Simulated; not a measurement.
**LiH5: from a guess to a relaxed structure**

Where does this trial cell of LiH5 go when cell and atoms are let free?

Method: DFT PBE, scalar-relativistic, plane waves, PAW.

## Step 1: The system as given

The structure is trigonal, space group P3m1 (No. 156). Conventional cell: a = 4.169 Å, b = 4.169 Å, c = 3.262 Å, α = 90.00°, β = 90.00°, γ = 120.00°. Li (site symmetry 3m) has 18 H at 2.44 to 2.73 Å as nearest neighbours. Around H (site symmetry 3m) lie 9 H at 1.78 to 2.54 Å and 3 Li at 2.44 Å. H (site symmetry m) is surrounded by 1 H at 1.39 Å. H (site symmetry 3m) has 3 H at 1.39 Å as nearest neighbours.

Coordinates:

```
Li H
1.0
     4.16938    0.00000    0.00000
    -2.08469    3.61079    0.00000
     0.00000    0.00000    3.26175
Li H
1 5
Direct
  0.00000 0.00000 0.89905
  0.66667 0.33333 0.01898
  0.50900 0.01801 0.43820
  0.50900 0.49100 0.43820
  0.98199 0.49100 0.43820
  0.33333 0.66667 0.26737
```

The cell is invented: SrAg5 type (P6/mmm) distorted into a subgroup (P3m1, No. 156). The dimensions are guesses.

## Step 2: A first look at the guess

Contents of input.yaml:

```yaml
crystal:
  lattice:
    - [4.16938491, 0.0, 0.0]
    - [-2.08469246, 3.61079325, 0.0]
    - [0.0, 0.0, 3.26174879]
  atoms:
    - { symbol: Li, position: [0.0, 0.0, 0.89904891] }
    - { symbol: H, position: [0.66666667, 0.33333333, 0.01898353] }
    - { symbol: H, position: [0.50900334, 0.01800669, 0.43819883] }
    - { symbol: H, position: [0.50900334, 0.49099666, 0.43819883] }
    - { symbol: H, position: [0.98199331, 0.49099666, 0.43819883] }
    - { symbol: H, position: [0.33333333, 0.66666667, 0.26737108] }
basis:
  ecutwfc: 420
kpoints:
  mp_grid: { grid: [6, 6, 6] }
hamiltonian:
  xc: pbe
scf:
  occupations: { method: gaussian, width: 0.1 }
  lower_state_search: "off"
output:
  forces: true
  stress: true
  eigenvalues: true
```

Run with:

```bash
$ dft run input.yaml --threads 1 --pin off --max-ram 2048MiB --backend cpu --events-out ev --progress --plain --runs-dir out
```

Log (excerpt; [...] marks lines left out):

```text
Warning: RAYON_NUM_THREADS=1 ignored (pool sized by the plan → 1); use --threads N
[...]
Pseudopotentials: kind: paw
Pseudopotential: Li, paw, valence charge 3, recommended cutoff 420 eV (normal), Li.paw
Pseudopotential: H, paw, valence charge 1, recommended cutoff 420 eV (normal), H.paw
Functional definition: PBE
[...]
Crystal: 6 atoms, lattice volume = 49.105 Å³
Basis set: ecut = 420 eV, 953 PW (Γ), exchange–correlation on 60×60×48 points (8 copies of the dense FFT grid, shifted against one another)
Bands: 10, of which v1, the nominal top of the filled ones, is band 4 counted from 1 (3 counted from 0)
Symmetry: 6 space group operations
Space group: P3m1 (ITA 156), of the structure as read, at distance tolerance 3.7e-5 Å
k-points: 34 of 216 (time reversal used)
[...]
SCF iter   1: F=—  HF=-278.836251 eV  |F-HF|=—  |Δ(HF+E_count)|=         —  Δρ=5.41e-3  dr2=2.45e-2  ethr=1.77e-3  ⟨swp⟩=4.2  Hψ=2008  notcnv=0
[...]
SCF iter   6: F=-278.831672 eV  HF=-278.831672 eV  |F-HF|=1.03e-8  |Δ(HF+E_count)|=   1.17e-7  Δρ=5.87e-6  dr2=3.01e-8  ethr=1.25e-9  ⟨swp⟩=6.9  Hψ=1496  notcnv=0
[...]
SCF converged after 6 iterations
Free energy (F): -278.831672 eV
[...]
E sigma→0 (E₀):  -278.826308 eV
Entropy (-TS):   -0.010730 eV (-1.788 meV/atom)
Fermi energy:    -0.303198 eV
[...]
--- Forces (eV/Å), atoms counted from 1 ---
  atom   1  Li    -0.00000000    -0.00000000     0.09366838
  atom   2  H     -0.00000000     0.00000000    -0.07682533
  atom   3  H      0.00000000    -0.17152982    -0.60703600
  atom   4  H     -0.14854918     0.08576491    -0.60703600
  atom   5  H      0.14854918     0.08576491    -0.60703600
  atom   6  H      0.00000000     0.00000000     1.80424784
[...]
--- Stress (GPa, compression-positive) ---
      -11.987348       0.000000      -0.000000
       -0.000000     -11.987348       0.000000
       -0.000000       0.000000     -11.038927
  P = ⅓ Tr σ = -11.6712 GPa (-116.712 kbar)
--- Band table (eV; the first three rows and the last of 34) ---
  k-point 0: bands = ["-46.8379", "-8.9197", "-0.8693", "0.0902", "0.0902", "4.0042", "5.3585", "5.3585", "6.4609", "8.3703"]
[...]
```

It took 1.9 s on 1 thread of Arm Neoverse V2, shared host; peak memory 0.27 GiB.

Read-out: pressure -11.7 GPa, largest force 1.80 eV/Å, gap on this mesh none (metal). A guess like this is first relaxed loosely on the coarse mesh.

## Step 3: Coarse relaxation

input.yaml, as its differences from that of step 2:

```diff
@@ -25 +25,6 @@
   eigenvalues: true
+relax:
+  adjacent_minimum: "off"
+  f_tol: 0.04
+  max_steps: 70
+  cell: { stress_tol: 0.4 }
```

Run with:

```bash
$ dft run input.yaml --threads 1 --pin off --max-ram 2048MiB --backend cpu --events-out ev --progress --plain --runs-dir out
```

Log:

```text
Warning: RAYON_NUM_THREADS=1 ignored (pool sized by the plan → 1); use --threads N
Engine: dft, aarch64-unknown-linux-gnu
[... 4 set-up lines as earlier in the session ...]
  parameter kappa = 0.804
  parameter beta = 0.06672455060314922
  exchange = pbe_x(kappa = kappa, mu = beta*pi^2/3)
  correlation = pbe_c(beta = beta)
Crystal: 6 atoms, lattice volume = 49.105 Å³
Basis set: ecut = 420 eV, 953 PW (Γ), exchange–correlation on 60×60×48 points (8 copies of the dense FFT grid, shifted against one another)
Bands: 10, of which v1, the nominal top of the filled ones, is band 4 counted from 1 (3 counted from 0)
[... 2 set-up lines as earlier in the session ...]
k-points: 34 of 216 (time reversal used)
Non-local potential: Li, projectors of the file, l = 0: 3, l = 1: 2, l = 2: 1
Non-local potential: H, projectors of the file, l = 0: 2, l = 1: 1
PAW form: soft (Blöchl's): semilocal exchange-correlation on the pseudo side does not see the compensation charge
PAW one-centre angular grid: Li, 110 points (default); XC on 64 Gauss nodes
PAW one-centre angular grid: H, 110 points (default); XC on 64 Gauss nodes
Initial density: superposition of atomic densities (neutral atoms: chi_scale 0, normalization atom), corrected by the library's trained network
Initial wavefunctions: pseudopotential atomic-orbital guess
Functional: x = pbe(κ = 0.804, μ = 0.2195149727645171), c = pbe(β = 0.06672455060314922)
SCF iter   1: F=—  HF=-278.836251 eV  |F-HF|=—  |Δ(HF+E_count)|=         —  Δρ=5.41e-3  dr2=2.45e-2  ethr=1.77e-3  ⟨swp⟩=4.2  Hψ=2008  notcnv=0
preconditioner: auto → none  [metal: Δε(μ)=0.052 eV  Ē_g=9.560 eV  σ=0.100 eV  W_gap=0.28  n_scr=8 (ndim 8)  ℏωp=13.0 eV  f_vac=0.000  D(μ)=2.05/eV (n_scr^D=20)  sad-step TF]
SCF iter   2: F=—  HF=-278.833969 eV  |F-HF|=—  |Δ(HF+E_count)|=   2.28e-3  Δρ=3.70e-3  dr2=1.18e-2  ethr=3.06e-4  ⟨swp⟩=1.0  Hψ=612  notcnv=0
SCF iter   3: F=—  HF=-278.831754 eV  |F-HF|=—  |Δ(HF+E_count)|=   2.21e-3  Δρ=8.42e-4  dr2=6.67e-4  ethr=1.48e-4  ⟨swp⟩=1.6  Hψ=342  notcnv=0
SCF iter   4: F=—  HF=-278.831642 eV  |F-HF|=—  |Δ(HF+E_count)|=   1.13e-4  Δρ=2.07e-4  dr2=1.79e-5  ethr=8.34e-6  ⟨swp⟩=2.1  Hψ=393  notcnv=0
SCF iter   5: F=—  HF=-278.831672 eV  |F-HF|=—  |Δ(HF+E_count)|=   3.06e-5  Δρ=2.55e-5  dr2=5.28e-7  ethr=2.24e-7  ⟨swp⟩=2.1  Hψ=397  notcnv=0
SCF iter   6: F=-278.831672 eV  HF=-278.831672 eV  |F-HF|=1.03e-8  |Δ(HF+E_count)|=   1.17e-7  Δρ=5.87e-6  dr2=3.01e-8  ethr=1.25e-9  ⟨swp⟩=6.9  Hψ=1496  notcnv=0
SCF 1 converged in 6 iterations: F = -278.831672 eV  dr2 = 3.01e-8
relax step   1: F+E_penalty+E_count = -278.83167227 eV  Δ(F+E_penalty+E_count) = +0.000e0 eV  max|allowed force component| = 1.804e0 eV/Å  Δτ_max = 0.0000 Å  P = -11.671 GPa  Ω = 49.105 Å³  (6 SCF iters, dr2 threshold 1.00e-7 eV, accepted)
Crystal: 6 atoms, lattice volume = 44.930 Å³
Basis set: ecut = 420 eV, 887 PW (Γ), exchange–correlation on 60×60×48 points (8 copies of the dense FFT grid, shifted against one another)
Initial density: handed on by an earlier stage of this run
Initial wavefunctions: those handed on with the density
iter 1 solved again at ethr=1.61e-4 eV; its pass at ethr=3.10e-3 eV (dr2=1.28e-2 eV) is discarded
SCF iter   1: F=—  HF=-279.490433 eV  |F-HF|=—  |Δ(HF+E_count)|=         —  Δρ=5.38e-3  dr2=1.29e-2  ethr=1.61e-4  ⟨swp⟩=1.1  Hψ=2684  notcnv=0
preconditioner: auto → none  [metal: Δε(μ)=0.093 eV  Ē_g=10.344 eV  σ=0.100 eV  W_gap=0.41  n_scr=8 (ndim 8)  ℏωp=13.6 eV  f_vac=0.000  D(μ)=2.08/eV (n_scr^D=20)]
SCF iter   2: F=—  HF=-279.488956 eV  |F-HF|=—  |Δ(HF+E_count)|=   1.48e-3  Δρ=2.51e-3  dr2=2.30e-3  ethr=1.61e-4  ⟨swp⟩=1.0  Hψ=340  notcnv=0
SCF iter   3: F=—  HF=-279.489016 eV  |F-HF|=—  |Δ(HF+E_count)|=   6.09e-5  Δρ=3.39e-4  dr2=3.55e-5  ethr=2.87e-5  ⟨swp⟩=1.4  Hψ=382  notcnv=0
SCF iter   4: F=—  HF=-279.489043 eV  |F-HF|=—  |Δ(HF+E_count)|=   2.63e-5  Δρ=5.01e-5  dr2=6.93e-7  ethr=4.44e-7  ⟨swp⟩=2.2  Hψ=436  notcnv=0
iter 5 did not close the SCF: its close was put off for the readings that it lacked (scf_convergence_deferred on its scf_iter line)
SCF iter   5: F=-279.489044 eV  HF=-279.489044 eV  |F-HF|=1.51e-9  |Δ(HF+E_count)|=   7.90e-7  Δρ=4.08e-6  dr2=5.01e-9  ethr=8.66e-9  ⟨swp⟩=2.0  Hψ=439  notcnv=0
SCF iter   6: F=-279.489044 eV  HF=-279.489044 eV  |F-HF|=2.88e-11  |Δ(HF+E_count)|=   3.43e-9  Δρ=5.39e-7  dr2=6.96e-11  ethr=6.26e-11  ⟨swp⟩=1.0  Hψ=920  notcnv=0
SCF 2 converged in 6 iterations: F = -279.489044 eV  dr2 = 6.96e-11
relax step   2: F+E_penalty+E_count = -279.48904353 eV  Δ(F+E_penalty+E_count) = -6.574e-1 eV  max|allowed force component| = 1.104e0 eV/Å  Δτ_max = 0.1949 Å  P = -10.059 GPa  Ω = 44.930 Å³  energy of the carried Pulay correction = +4.479e-3 eV  (6 SCF iters, dr2 threshold 6.00e-7 eV, accepted)
Crystal: 6 atoms, lattice volume = 39.147 Å³
Basis set: ecut = 420 eV, 755 PW (Γ), exchange–correlation on 60×60×48 points (8 copies of the dense FFT grid, shifted against one another)
iter 1 solved again at ethr=4.23e-4 eV; its pass at ethr=3.10e-3 eV (dr2=3.39e-2 eV) is discarded
SCF iter   1: F=—  HF=-279.953314 eV  |F-HF|=—  |Δ(HF+E_count)|=         —  Δρ=9.84e-3  dr2=3.39e-2  ethr=4.23e-4  ⟨swp⟩=1.1  Hψ=2710  notcnv=0
preconditioner: auto → none  [insulator: Δε(μ)=0.161 eV  Ē_g=11.597 eV  σ=0.100 eV  W_gap=0.58  n_scr=8 (ndim 8)  ℏωp=14.5 eV  f_vac=0.000  D(μ)=1.51/eV (n_scr^D=8)  ε∞_Penn≈2.6]
SCF iter   2: F=—  HF=-279.947265 eV  |F-HF|=—  |Δ(HF+E_count)|=   6.05e-3  Δρ=4.66e-3  dr2=6.90e-3  ethr=4.23e-4  ⟨swp⟩=1.0  Hψ=340  notcnv=0
SCF iter   3: F=—  HF=-279.946469 eV  |F-HF|=—  |Δ(HF+E_count)|=   7.96e-4  Δρ=3.47e-4  dr2=3.46e-5  ethr=8.62e-5  ⟨swp⟩=1.1  Hψ=350  notcnv=0
SCF iter   4: F=—  HF=-279.946498 eV  |F-HF|=—  |Δ(HF+E_count)|=   2.89e-5  Δρ=4.55e-5  dr2=4.44e-7  ethr=4.32e-7  ⟨swp⟩=2.2  Hψ=421  notcnv=0
iter 5 did not close the SCF: its close was put off for the readings that it lacked (scf_convergence_deferred on its scf_iter line)
SCF iter   5: F=-279.946498 eV  HF=-279.946498 eV  |F-HF|=6.80e-9  |Δ(HF+E_count)|=   5.40e-7  Δρ=4.64e-6  dr2=1.15e-8  ethr=5.55e-9  ⟨swp⟩=2.0  Hψ=433  notcnv=0
SCF iter   6: F=-279.946498 eV  HF=-279.946498 eV  |F-HF|=6.27e-11  |Δ(HF+E_count)|=   2.77e-9  Δρ=5.07e-7  dr2=5.16e-11  ethr=1.44e-10  ⟨swp⟩=1.8  Hψ=924  notcnv=0
SCF 3 converged in 6 iterations: F = -279.946498 eV  dr2 = 5.16e-11
relax step   3: F+E_penalty+E_count = -279.94649825 eV  Δ(F+E_penalty+E_count) = -4.575e-1 eV  max|allowed force component| = 3.667e-1 eV/Å  Δτ_max = 0.1608 Å  P = -5.545 GPa  Ω = 39.147 Å³  energy of the carried Pulay correction = +1.139e-2 eV  (6 SCF iters, dr2 threshold 6.00e-7 eV, accepted)
[... from here on, the SCF cycles and remarks between the steps are left out ...]
relax step   4: F+E_penalty+E_count = -280.15474804 eV  Δ(F+E_penalty+E_count) = -2.082e-1 eV  max|allowed force component| = 2.181e-1 eV/Å  Δτ_max = 0.0901 Å  P = -2.412 GPa  Ω = 33.766 Å³  energy of the carried Pulay correction = +1.868e-2 eV  (6 SCF iters, dr2 threshold 6.00e-7 eV, accepted)
relax step   5: F+E_penalty+E_count = -280.23227618 eV  Δ(F+E_penalty+E_count) = -7.753e-2 eV  max|allowed force component| = 3.028e-1 eV/Å  Δτ_max = 0.1556 Å  P = +1.319 GPa  Ω = 30.196 Å³  energy of the carried Pulay correction = +2.407e-2 eV  (5 SCF iters, dr2 threshold 6.00e-7 eV, accepted)
relax step   6: F+E_penalty+E_count = -280.23976271 eV  Δ(F+E_penalty+E_count) = -7.487e-3 eV  max|allowed force component| = 2.244e-1 eV/Å  Δτ_max = 0.1951 Å  P = +2.963 GPa  Ω = 29.126 Å³  energy of the carried Pulay correction = +2.578e-2 eV  (5 SCF iters, dr2 threshold 6.00e-7 eV, accepted)
relax step   7: F+E_penalty+E_count = -280.27010838 eV  Δ(F+E_penalty+E_count) = -3.035e-2 eV  max|allowed force component| = 3.142e-2 eV/Å  Δτ_max = 0.0874 Å  P = -0.806 GPa  Ω = 31.480 Å³  energy of the carried Pulay correction = +2.208e-2 eV  (5 SCF iters, dr2 threshold 6.00e-7 eV, accepted)
relax step   8: F+E_penalty+E_count = -280.27270979 eV  Δ(F+E_penalty+E_count) = -2.601e-3 eV  max|allowed force component| = 1.362e-2 eV/Å  Δτ_max = 0.0085 Å  P = -0.079 GPa  Ω = 31.001 Å³  energy of the carried Pulay correction = +2.281e-2 eV  (3 SCF iters, dr2 threshold 6.00e-7 eV, accepted)
relax step   9: F+E_penalty+E_count = -280.26436270 eV  Δ(F+E_penalty+E_count) = +8.347e-3 eV  max|allowed force component| = 1.413e-2 eV/Å  Δτ_max = 0.0000 Å  P = -0.295 GPa  Ω = 31.001 Å³  stress off target by 4.02e-1 GPa  SCF on the basis re-selected at this cell (its energy is not comparable with the rows above)  (5 SCF iters)
relax step  10: F+E_penalty+E_count = -280.26504758 eV  Δ(F+E_penalty+E_count) = -6.849e-4 eV  max|allowed force component| = 4.108e-3 eV/Å  Δτ_max = 0.0122 Å  P = +0.045 GPa  Ω = 30.803 Å³  energy of the carried Pulay correction = +3.172e-4 eV  (3 SCF iters, dr2 threshold 4.04e-7 eV, accepted)
iter 1 solved again at ethr=1.47e-7 eV; its pass at ethr=3.10e-3 eV (dr2=1.17e-5 eV) is discarded
SCF iter   1: F=—  HF=-280.264778 eV  |F-HF|=—  |Δ(HF+E_count)|=         —  Δρ=2.79e-5  dr2=7.94e-8  ethr=1.47e-7  ⟨swp⟩=1.9  Hψ=2646  notcnv=0
preconditioner: auto → none  [metal: Δε(μ)=0.159 eV  Ē_g=13.069 eV  σ=0.100 eV  W_gap=0.49  n_scr=6 (ndim 8)  ℏωp=16.4 eV  f_vac=0.000  D(μ)=0.73/eV (n_scr^D=6)]
SCF iter   2: F=—  HF=-280.264797 eV  |F-HF|=—  |Δ(HF+E_count)|=   1.89e-5  Δρ=1.37e-5  dr2=1.59e-8  ethr=9.93e-10  ⟨swp⟩=2.0  Hψ=470  notcnv=0
SCF iter   3: F=-280.264797 eV  HF=-280.264797 eV  |F-HF|=1.60e-9  |Δ(HF+E_count)|=   4.52e-8  Δρ=2.53e-6  dr2=5.34e-10  ethr=4.80e-11  ⟨swp⟩=4.1  Hψ=964  notcnv=0
SCF 11 converged in 3 iterations: F = -280.264797 eV  dr2 = 5.34e-10
relax step  11: F+E_penalty+E_count = -280.26479661 eV  Δ(F+E_penalty+E_count) = +2.510e-4 eV  max|allowed force component| = 4.208e-3 eV/Å  Δτ_max = 0.0000 Å  P = +0.043 GPa  Ω = 30.803 Å³  stress off target by 1.35e-1 GPa  SCF on the basis re-selected at this cell (its energy is not comparable with the rows above)  (3 SCF iters)
basis re-selected at this cell: Δ(F+E_penalty+E_count) = +2.510e-4 eV, ΔP = -0.002 GPa vs the last step (what re-selecting the basis moved, of the pressure what is left beyond the Pulay correction that the steps carried, after the strain that the cell walked since its last selection, with what the two solves' SCF thresholds leave and, on support functions, any second-order correction that the steps lacked; it is no measure of the basis error at this ecutwfc). This SCF's stress stands 1.35e-1 GPa from its target on what of the cell is left free (relax.cell.stress_tol is 4.00e-1 GPa) and its largest allowed force component is 4.21e-3 eV/Å (relax.f_tol is 4.00e-2 eV/Å): within both
SCF converged after 3 iterations
Free energy (F): -280.264797 eV
Harris-Foulkes:  -280.264797 eV  (|F-HF|=1.60e-9)
Internal energy: -280.261156 eV  (E = F + TS)
E sigma→0 (E₀):  -280.262976 eV
Entropy (-TS):   -0.003641 eV (-0.607 meV/atom)
Fermi energy:    2.137927 eV
--- Per-component energies (eV) ---
  E_band       = -106.532302
  E_kinetic    = 86.370800
  E_local      = -157.032317  (includes V_loc(G=0)·N_el)
  E_nonlocal   = -26.795286
  E_hartree    = 38.525914
  E_xc         = -54.683821
  E_vxc        = -70.902010  (∫ρ·V_xc dr)
  E_paw        = -23.035621  (= ΣΔE_a)
  E_vpaw       = -15.220560  (= ΣTr[D̂ρ^β])
  E_aug_tail   = -0.004715  (compensation charges beyond the density's cutoff)
  E_ewald      = -143.606110
  E_smearing   = -0.003641  (= −TS)
  E_closure    = 0.000000  (closes the sum)
  Σ components = -280.264797   (vs F -280.264797, Δ=0.00e0)
--- Forces (eV/Å), atoms counted from 1 ---
  atom   1  Li     0.00000000     0.00000000     0.00420574
  atom   2  H      0.00000000    -0.00000000    -0.00205486
  atom   3  H      0.00000000    -0.00168771    -0.00041569
  atom   4  H     -0.00146160     0.00084386    -0.00041569
  atom   5  H      0.00146160     0.00084386    -0.00041569
  atom   6  H     -0.00000000    -0.00000000    -0.00091466
  max |Σ_I F_I| component: 1.08e-5 eV/Å
--- Stress (GPa, compression-positive) ---
        0.131401       0.000000       0.000000
       -0.000000       0.131401       0.000000
        0.000000      -0.000000      -0.134834
  P = ⅓ Tr σ = 0.0427 GPa (0.427 kbar)
--- Band table (eV; the first three rows and the last of 34) ---
  k-point 0: bands = ["-43.8662", "-9.8885", "1.5303", "3.2913", "3.2913", "8.8589", "8.9447", "8.9447", "11.1596", "11.8109"]
  k-point 1: bands = ["-43.8626", "-9.5424", "1.0844", "3.5700", "3.5700", "6.2083", "9.4447", "9.4447", "11.4842", "14.0144"]
  k-point 2: bands = ["-43.8552", "-8.6648", "-0.7355", "4.2200", "4.2200", "5.4738", "10.9168", "10.9244", "10.9244", "12.6141"]
  k-point 33: bands = ["-43.8487", "-4.9342", "-3.3357", "-0.9022", "1.1115", "4.9925", "9.4498", "10.6884", "13.5224", "15.8104"]
--- Relaxed structure (9 steps of the walk, 9 accepted, 2 SCFs on fresh bases) ---
  F+E_penalty+E_count = -280.26479661 eV   max|allowed force component| = 4.208e-3 eV/Å   (the final SCF, on the basis selected at the relaxed cell)
  cell:  # Å, volume = 30.8028 Å³
    - [3.5363259150687654, 2.448441143419414e-9, -8.636383960016925e-17]
    - [-1.7681629596547952, 3.0625480772865816, 4.3181919800084625e-17]
    - [-6.75632390399792e-17, -4.6778677151244474e-26, 2.844163424918059]
  atoms:
    - { symbol: Li, position: [2.510057151294648e-19, -3.571454279864504e-17, 0.9151167292401657] }
    - { symbol: H, position: [0.6666666666666667, 0.3333333333333332, -0.08263110923334953] }
    - { symbol: H, position: [0.5214906670254529, 0.0429813340509056, 0.41680904172151234] }
    - { symbol: H, position: [0.5214906670254529, 0.478509332974547, 0.4168090417215124] }
    - { symbol: H, position: [0.9570186659490943, 0.47850933297454706, 0.4168090417215124] }
    - { symbol: H, position: [0.3333333333333333, 0.6666666666666665, 0.4170872648286467] }
```

Wall time 19 s (1 thread of Arm Neoverse V2, shared host); peak memory 0.29 GiB.

The steps of the relaxation:

| step | E - E(step 1) (eV/cell) | largest force component (eV/Å) | pressure (GPa) | volume (Å³) |
| --- | --- | --- | --- | --- |
| 1 | 0.0000 | 1.8043 | -11.67 | 49.10 |
| 2 | -0.6574 | 1.1041 | -10.06 | 44.93 |
| 3 | -1.1148 | 0.3667 | -5.55 | 39.15 |
| 4 | -1.3231 | 0.2181 | -2.41 | 33.77 |
| 5 | -1.4006 | 0.3028 | 1.32 | 30.20 |
| 6 | -1.4081 | 0.2244 | 2.96 | 29.13 |
| 7 | -1.4384 | 0.0314 | -0.81 | 31.48 |
| 8 | -1.4410 | 0.0136 | -0.08 | 31.00 |
| 9 | -1.4327 | 0.0141 | -0.29 | 31.00 |
| 10 | -1.4334 | 0.0041 | 0.04 | 30.80 |
| 11 | -1.4331 | 0.0042 | 0.04 | 30.80 |

Step 1 is the start. Steps 9, 11 each repeat the geometry before them on a plane-wave basis chosen anew, so the energy can jump there without any move.

|  | before | after | change |
| --- | --- | --- | --- |
| a (Å) | 4.169 | 3.536 | -15.2 % |
| b (Å) | 4.169 | 3.536 | -15.2 % |
| c (Å) | 3.262 | 2.844 | -12.8 % |
| volume (Å³/atom) | 8.18 | 5.13 | -37.3 % |
| shortest distance (Å) | 1.386 | 1.152 | -16.8 % |
| space group (0.01 Å) | P3m1 | P3m1 | same |

Forces and stress were held to the start's 6 operations: a distortion of lower symmetry was not tested.

[end of part 1 of 2]
